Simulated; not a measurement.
# LiBe: energies, forces and stress near the listed structure, part 2 of 2

Aim: see how energy, forces, stress and gap of LiBe answer to moves of single atoms, further strains and shifts, distortions that keep the symmetry, other functionals. Nothing is relaxed unless a step says so.

DFT PBEsol, scalar-relativistic, plane waves, PAW. Earlier steps stand in the parts before.

## Step 6: A distortion that keeps the symmetry

What differs from the listed cell: strain xx, yy, zz, yz, xz, xy = -5.1, +1.3, +0.5, +0.0, +1.8, +0.0 %; atoms moved by 0.03 Å root mean square, at most 0.04 Å.

input.yaml

```yaml
crystal:
  lattice:
    - [2.1794878162, 0.0, 0.0415343895]
    - [0.0, 3.6610757547, 0.0]
    - [-0.2816184211, 0.0, 5.5347082653]
  atoms:
    - { symbol: Li, position: [0.7414354541, 0.25, 0.1480943559] }
    - { symbol: Li, position: [0.2585645459, 0.75, 0.8519056441] }
    - { symbol: Be, position: [0.7609096742, 0.25, 0.5783543676] }
    - { symbol: Be, position: [0.2390903258, 0.75, 0.4216456324] }
basis:
  ecutwfc: 420
kpoints:
  mp_grid: { grid: [18, 12, 8] }
hamiltonian:
  xc: pbesol
scf:
  occupations: { method: gaussian, width: 0.1 }
output:
  forces: true
  stress: true
  eigenvalues: true
  populations: true
  write_density: true
  write_potential: true
  elf: true
  volumetric_format: npy
```

Command:

```bash
$ dft run input.yaml --threads 1 --pin off --max-ram 1331MiB --backend cpu --events-out ev --progress --plain --runs-dir out
```

The program printed:

```text
Warning: RAYON_NUM_THREADS=1 ignored (pool sized by the plan → 1); use --threads N
Engine: dft, x86_64-unknown-linux-gnu
Pseudopotentials: kind: paw
Pseudopotential: Li, paw, valence charge 3, recommended cutoff 420 eV (normal), Li.paw
Pseudopotential: Be, paw, valence charge 2, recommended cutoff 420 eV (normal), Be.paw
Functional definition: PBEsol
  exchange = pbesol_x
  correlation = pbesol_c
Crystal: 4 atoms, lattice volume = 44.206 Å³
Basis set: ecut = 420 eV, 865 PW (Γ), exchange–correlation on 30×50×80 points (8 copies of the dense FFT grid, shifted against one another)
Bands: 9, of which v1, the nominal top of the filled ones, is band 5 counted from 1 (4 counted from 0)
Symmetry: 4 space group operations
Space group: P21/m (ITA 11), of the structure as read, at distance tolerance 3.5e-5 Å
k-points: 518 of 1728
Non-local potential: Li, projectors of the file, l = 0: 3, l = 1: 2, l = 2: 1
Non-local potential: Be, projectors of the file, l = 0: 2, l = 1: 2, l = 2: 1
PAW form: soft (Blöchl's): semilocal exchange-correlation on the pseudo side does not see the compensation charge
PAW frozen core: Be, regenerated for the run's functional, and the local potential with it (the file was generated under x = pbe(κ = 0.804, μ = 0.2195149727645171), c = pbe(β = 0.06672455060314922))
PAW one-centre angular grid: Li, 110 points (default); XC on 64 Gauss nodes
PAW one-centre angular grid: Be, 110 points (default); XC on 64 Gauss nodes
Initial density: superposition of atomic densities (neutral atoms: chi_scale 0, normalization atom), corrected by the library's trained network
Initial wavefunctions: pseudopotential atomic-orbital guess
Functional: x = pbesol(κ = 0.804, μ = 0.12345679012345678), c = pbesol(β = 0.046)
SCF iter   1: F=—  HF=-585.948906 eV  |F-HF|=—  |Δ(HF+E_count)|=         —  Δρ=2.70e-3  dr2=4.58e-3  ethr=1.77e-3  ⟨swp⟩=5.0  Hψ=32023  notcnv=0
preconditioner: auto → none  [metal: Δε(μ)=0.009 eV  Ē_g=7.021 eV  σ=0.100 eV  W_gap=0.05  n_scr=8 (ndim 8)  ℏωp=13.7 eV  f_vac=0.000  D(μ)=0.85/eV (n_scr^D=4)  sad-step TF]
SCF iter   2: F=—  HF=-585.947288 eV  |F-HF|=—  |Δ(HF+E_count)|=   1.62e-3  Δρ=1.63e-3  dr2=1.87e-3  ethr=4.58e-5  ⟨swp⟩=1.0  Hψ=8806  notcnv=0
SCF iter   3: F=—  HF=-585.946632 eV  |F-HF|=—  |Δ(HF+E_count)|=   6.57e-4  Δρ=1.41e-4  dr2=1.37e-5  ethr=1.87e-5  ⟨swp⟩=2.3  Hψ=7007  notcnv=0
SCF iter   4: F=—  HF=-585.946581 eV  |F-HF|=—  |Δ(HF+E_count)|=   5.07e-5  Δρ=8.18e-5  dr2=1.77e-5  ethr=1.37e-7  ⟨swp⟩=2.1  Hψ=5858  notcnv=0
SCF iter   5: F=—  HF=-585.946578 eV  |F-HF|=—  |Δ(HF+E_count)|=   3.33e-6  Δρ=3.09e-5  dr2=2.16e-6  ethr=1.37e-7  ⟨swp⟩=2.0  Hψ=5353  notcnv=0
SCF iter   6: F=—  HF=-585.946577 eV  |F-HF|=—  |Δ(HF+E_count)|=   4.45e-7  Δρ=6.95e-6  dr2=1.05e-7  ethr=2.16e-8  ⟨swp⟩=1.1  Hψ=4587  notcnv=0
SCF iter   7: F=-585.946577 eV  HF=-585.946577 eV  |F-HF|=8.15e-10  |Δ(HF+E_count)|=   2.18e-8  Δρ=7.62e-7  dr2=1.03e-9  ethr=1.00e-9  ⟨swp⟩=6.9  Hψ=20350  notcnv=0
SCF 1 converged in 7 iterations: F = -585.946577 eV  dr2 = 1.03e-9
SCF converged after 7 iterations
Free energy (F): -585.946577 eV
Harris-Foulkes:  -585.946577 eV  (|F-HF|=8.15e-10)
Internal energy: -585.942377 eV  (E = F + TS)
E sigma→0 (E₀):  -585.944477 eV
Entropy (-TS):   -0.004200 eV (-1.050 meV/atom)
Fermi energy:    4.047273 eV
--- Per-component energies (eV) ---
  E_band       = -159.820061
  E_kinetic    = 83.552251
  E_local      = -235.945231  (includes V_loc(G=0)·N_el)
  E_nonlocal   = -56.988800
  E_hartree    = 71.544988
  E_xc         = -59.230200
  E_vxc        = -67.569799  (∫ρ·V_xc dr)
  E_paw        = -153.644621  (= ΣΔE_a)
  E_vpaw       = -25.958503  (= ΣTr[D̂ρ^β])
  E_aug_tail   = 0.000012  (compensation charges beyond the density's cutoff)
  E_ewald      = -235.249839
  E_core_change = 0.019063  (= ΣΔE_core)
  E_smearing   = -0.004200  (= −TS)
  E_closure    = 0.000000  (closes the sum)
  Σ components = -585.946577   (vs F -585.946577, Δ=0.00e0)
--- Forces (eV/Å), atoms counted from 1 ---
  atom   1  Li    -0.01537424    -0.00000000     0.31558916
  atom   2  Li     0.01537424     0.00000000    -0.31558916
  atom   3  Be    -0.09829962    -0.00000000    -0.14946924
  atom   4  Be     0.09829962     0.00000000     0.14946924
  max |Σ_I F_I| component: 0.00e0 eV/Å
--- Stress (GPa, compression-positive) ---
        9.172203       0.000000       0.178775
        0.000000      -1.251157      -0.000000
        0.178775      -0.000000      -4.662468
  P = ⅓ Tr σ = 1.0862 GPa (10.862 kbar)
--- Band table (eV; the first three rows and the last of 518) ---
  k-point 0: bands = ["-41.6722", "-41.6184", "-3.4764", "0.8715", "1.7735", "3.0690", "8.1502", "9.0714", "9.6172"]
  k-point 1: bands = ["-41.6722", "-41.6184", "-3.4639", "0.5172", "2.2727", "3.0996", "8.0581", "8.3234", "10.0477"]
  k-point 2: bands = ["-41.6721", "-41.6184", "-3.4326", "0.0589", "3.1640", "3.1784", "7.5681", "7.6455", "9.3439"]
  k-point 517: bands = ["-41.4707", "-41.4707", "2.8122", "2.8122", "6.2575", "6.2575", "7.5481", "7.5481", "9.1462"]
--- Löwdin populations: 4 sites ---
  site symbol       q [e]
     0     Li      2.8673
     1     Li      2.8673
     2     Be      1.2668
     3     Be      1.2668
  spilling = 0.173168 (of n_electrons = 10.000000)
```

Wall time 31 s (1 thread of an x86-64 CPU, shared host); peak memory 0.49 GiB.

Site by site:

```
atom  Löwdin electrons
 Li1              2.87
 Li2              2.87
 Be3              1.27
 Be4              1.27
```

The Löwdin counts miss 1.73 of the 10 electrons, which the atomic orbitals do not span, so they are no charges.

Density in a lattice plane of the grid's cell (edges 2.18 and 5.54 Å, at 0.250 of the third edge), which holds Li and Be.

Values in e/Å³, 12 rows by 6 columns:
```
0.09 0.09 0.09 0.09 0.09 0.09
0.11 0.11 0.11 0.11 0.11 0.11
0.15 0.15 0.15 0.15 0.15 0.15
0.21 0.22 0.22 0.22 0.17 0.16
0.24 0.28 0.28 0.25 0.12 0.10
0.25 0.26 0.26 0.25 0.19 0.18
0.19 0.19 0.19 0.19 0.18 0.18
0.13 0.13 0.13 0.13 0.13 0.13
0.11 0.09 0.09 0.11 0.35 0.36
0.41 0.07 0.08 0.86 5.89 5.62
0.16 0.07 0.07 0.37 2.50 2.21
0.07 0.07 0.07 0.08 0.09 0.09
```
Columns run along the first of these edges and rows up along the second, over one cell in 6 and 12 even steps from the bottom left corner. Atoms in the plane (fractional): Li at (0.74, 0.15), Be at (0.76, 0.58).

ELF in the same plane.

Ten even steps from '0' (0.00) to '9' (0.97):
```
5566543334
6666666666
6666666666
6677666666
6677765555
5677653223
3677641000
2677630000
2677630000
4677641001
5677653223
5666654334
4555543333
1344321001
0022000110
0000015885
2000048998
1000027996
0011001331
1344210000
```
Columns run along the first of these edges and rows up along the second, over one cell in 10 and 20 even steps from the bottom left corner. Atoms in the plane (fractional): Li at (0.74, 0.15), Be at (0.76, 0.58).

Both are smooth fields of the valence electrons: close to the nuclei they are not physical.

Outside the cores ELF peaks at 0.77 between the atoms, 1.1 Å from Be; 0.77 on the Be–Be line, 1.1 Å from Be.

## Step 7: Functional and cell changed: PBE

The change: strain xx, yy, zz, yz, xz, xy = +5.7, +2.7, -4.8, +0.0, +2.4, +0.0 %; atoms moved by 0.25 Å root mean square, at most 0.34 Å.

input.yaml

```yaml
crystal:
  lattice:
    - [2.4273624813, 0.0, 0.0548740691]
    - [0.0, 3.7088004858, 0.0]
    - [-0.2929569578, 0.0, 5.2387237468]
  atoms:
    - { symbol: Li, position: [0.7532806105, 0.25, 0.1715739302] }
    - { symbol: Li, position: [0.2467193895, 0.75, 0.8284260698] }
    - { symbol: Be, position: [0.6155438072, 0.25, 0.5525385833] }
    - { symbol: Be, position: [0.3844561928, 0.75, 0.4474614167] }
basis:
  ecutwfc: 420
kpoints:
  mp_grid: { grid: [18, 12, 8] }
hamiltonian:
  xc: pbe
scf:
  occupations: { method: gaussian, width: 0.1 }
output:
  forces: true
  stress: true
  eigenvalues: true
```

Command:

```bash
$ dft run input.yaml --threads 1 --pin off --max-ram 1331MiB --backend cpu --events-out ev --progress --plain --runs-dir out
```

The program printed:

```text
Warning: RAYON_NUM_THREADS=1 ignored (pool sized by the plan → 1); use --threads N
[... 4 set-up lines as earlier in the session ...]
Functional definition: PBE
  parameter kappa = 0.804
  parameter beta = 0.06672455060314922
  exchange = pbe_x(kappa = kappa, mu = beta*pi^2/3)
  correlation = pbe_c(beta = beta)
Crystal: 4 atoms, lattice volume = 47.222 Å³
Basis set: ecut = 420 eV, 911 PW (Γ), exchange–correlation on 36×50×72 points (8 copies of the dense FFT grid, shifted against one another)
Bands: 9, of which v1, the nominal top of the filled ones, is band 5 counted from 1 (4 counted from 0)
[... 2 set-up lines as earlier in the session ...]
k-points: 518 of 1728
[... 7 set-up lines as earlier in the session ...]
Functional: x = pbe(κ = 0.804, μ = 0.2195149727645171), c = pbe(β = 0.06672455060314922)
SCF iter   1: F=—  HF=-593.315635 eV  |F-HF|=—  |Δ(HF+E_count)|=         —  Δρ=3.17e-3  dr2=2.03e-2  ethr=1.77e-3  ⟨swp⟩=5.0  Hψ=32643  notcnv=0
preconditioner: auto → none  [metal: Δε(μ)=0.002 eV  Ē_g=6.710 eV  σ=0.100 eV  W_gap=0.01  n_scr=8 (ndim 8)  ℏωp=13.2 eV  f_vac=0.000  D(μ)=1.01/eV (n_scr^D=4)  sad-step TF]
SCF iter   2: F=—  HF=-593.312768 eV  |F-HF|=—  |Δ(HF+E_count)|=   2.87e-3  Δρ=1.80e-3  dr2=6.57e-3  ethr=2.03e-4  ⟨swp⟩=1.0  Hψ=8806  notcnv=0
SCF iter   3: F=—  HF=-593.311328 eV  |F-HF|=—  |Δ(HF+E_count)|=   1.44e-3  Δρ=1.73e-4  dr2=4.77e-5  ethr=6.57e-5  ⟨swp⟩=1.6  Hψ=5132  notcnv=0
SCF iter   4: F=—  HF=-593.311305 eV  |F-HF|=—  |Δ(HF+E_count)|=   2.35e-5  Δρ=3.24e-5  dr2=6.76e-7  ethr=4.77e-7  ⟨swp⟩=2.2  Hψ=5929  notcnv=0
iter 5 did not close the SCF: its close was put off for the readings that it lacked (scf_convergence_deferred on its scf_iter line)
SCF iter   5: F=-593.311305 eV  HF=-593.311305 eV  |F-HF|=5.23e-9  |Δ(HF+E_count)|=   2.24e-7  Δρ=3.43e-6  dr2=9.81e-9  ethr=6.76e-9  ⟨swp⟩=2.3  Hψ=6020  notcnv=0
SCF iter   6: F=-593.311305 eV  HF=-593.311305 eV  |F-HF|=3.01e-10  |Δ(HF+E_count)|=   1.58e-9  Δρ=7.47e-7  dr2=5.10e-10  ethr=9.81e-11  ⟨swp⟩=2.5  Hψ=15278  notcnv=0
SCF 1 converged in 6 iterations: F = -593.311305 eV  dr2 = 5.10e-10
SCF converged after 6 iterations
Free energy (F): -593.311305 eV
Harris-Foulkes:  -593.311305 eV  (|F-HF|=3.01e-10)
Internal energy: -593.306488 eV  (E = F + TS)
E sigma→0 (E₀):  -593.308896 eV
Entropy (-TS):   -0.004817 eV (-1.204 meV/atom)
Fermi energy:    3.607827 eV
--- Per-component energies (eV) ---
  E_band       = -165.326471
  E_kinetic    = 83.524140
  E_local      = -249.274649  (includes V_loc(G=0)·N_el)
  E_nonlocal   = -56.240430
  E_hartree    = 76.073773
  E_xc         = -59.401359
  E_vxc        = -67.177458  (∫ρ·V_xc dr)
  E_paw        = -161.360270  (= ΣΔE_a)
  E_vpaw       = -28.305643  (= ΣTr[D̂ρ^β])
  E_aug_tail   = 0.000030  (compensation charges beyond the density's cutoff)
  E_ewald      = -226.627723
  E_smearing   = -0.004817  (= −TS)
  E_closure    = 0.000000  (closes the sum)
  Σ components = -593.311305   (vs F -593.311305, Δ=0.00e0)
--- Forces (eV/Å), atoms counted from 1 ---
  atom   1  Li     0.56911588     0.00000000    -1.04704852
  atom   2  Li    -0.56911588    -0.00000000     1.04704852
  atom   3  Be     1.18466645    -0.00000000     1.73040972
  atom   4  Be    -1.18466645     0.00000000    -1.73040972
  max |Σ_I F_I| component: 2.22e-16 eV/Å
--- Stress (GPa, compression-positive) ---
       -7.556211       0.000000      -4.177915
        0.000000       7.029620      -0.000000
       -4.177915      -0.000000      13.515463
  P = ⅓ Tr σ = 4.3296 GPa (43.296 kbar)
--- Band table (eV; the first three rows and the last of 518) ---
  k-point 0: bands = ["-42.3392", "-42.3120", "-3.7410", "1.1257", "2.0798", "2.1857", "7.6181", "9.7464", "10.1813"]
  k-point 1: bands = ["-42.3392", "-42.3120", "-3.7242", "0.7141", "2.2096", "2.6315", "7.6119", "8.8873", "10.7330"]
  k-point 2: bands = ["-42.3391", "-42.3121", "-3.6820", "0.1854", "2.2697", "3.5647", "7.5798", "8.0860", "9.9131"]
  k-point 517: bands = ["-42.2585", "-42.2585", "1.9805", "1.9805", "4.3927", "4.3927", "5.9092", "5.9092", "8.1304"]
```

Run time: 26 s. Hardware: 1 thread of an x86-64 CPU, shared host; peak memory 0.52 GiB.

## Step 8: All points side by side

This closing draws on all 2 parts.

| step | case | energy (meV/atom) | pressure (GPa) | largest force (eV/Å) | gap on the mesh (eV) |
| --- | --- | --- | --- | --- | --- |
| 2 | a single atom displaced | +0.0 | -0.6 | 0.05 | 0.00 |
| 3 | a change within the space group | +146.0 | -2.5 | 1.35 | 0.00 |
| 4 | a change within the space group | +60.5 | -2.7 | 0.77 | 0.00 |
| 5 | a change within a subgroup | +8.7 | 0.2 | 0.38 | 0.00 |
| 6 | a distortion that keeps the symmetry | +19.7 | 1.1 | 0.32 | 0.00 |
| 7 | functional and cell changed: PBE | n/a | 4.3 | 2.10 | 0.00 |

Energies are counted from step 2, with the smearing taken to zero. Other atoms or functionals have another zero of energy (n/a). A gap of 0.00 means none on the mesh at this level.

**Reading.** Among the distorted cells of the listed formula and level the largest force, 1.35 eV/Å, comes in step 3, shared by 2 atoms. The distorted cells of the listed formula and level show no gap on the mesh.
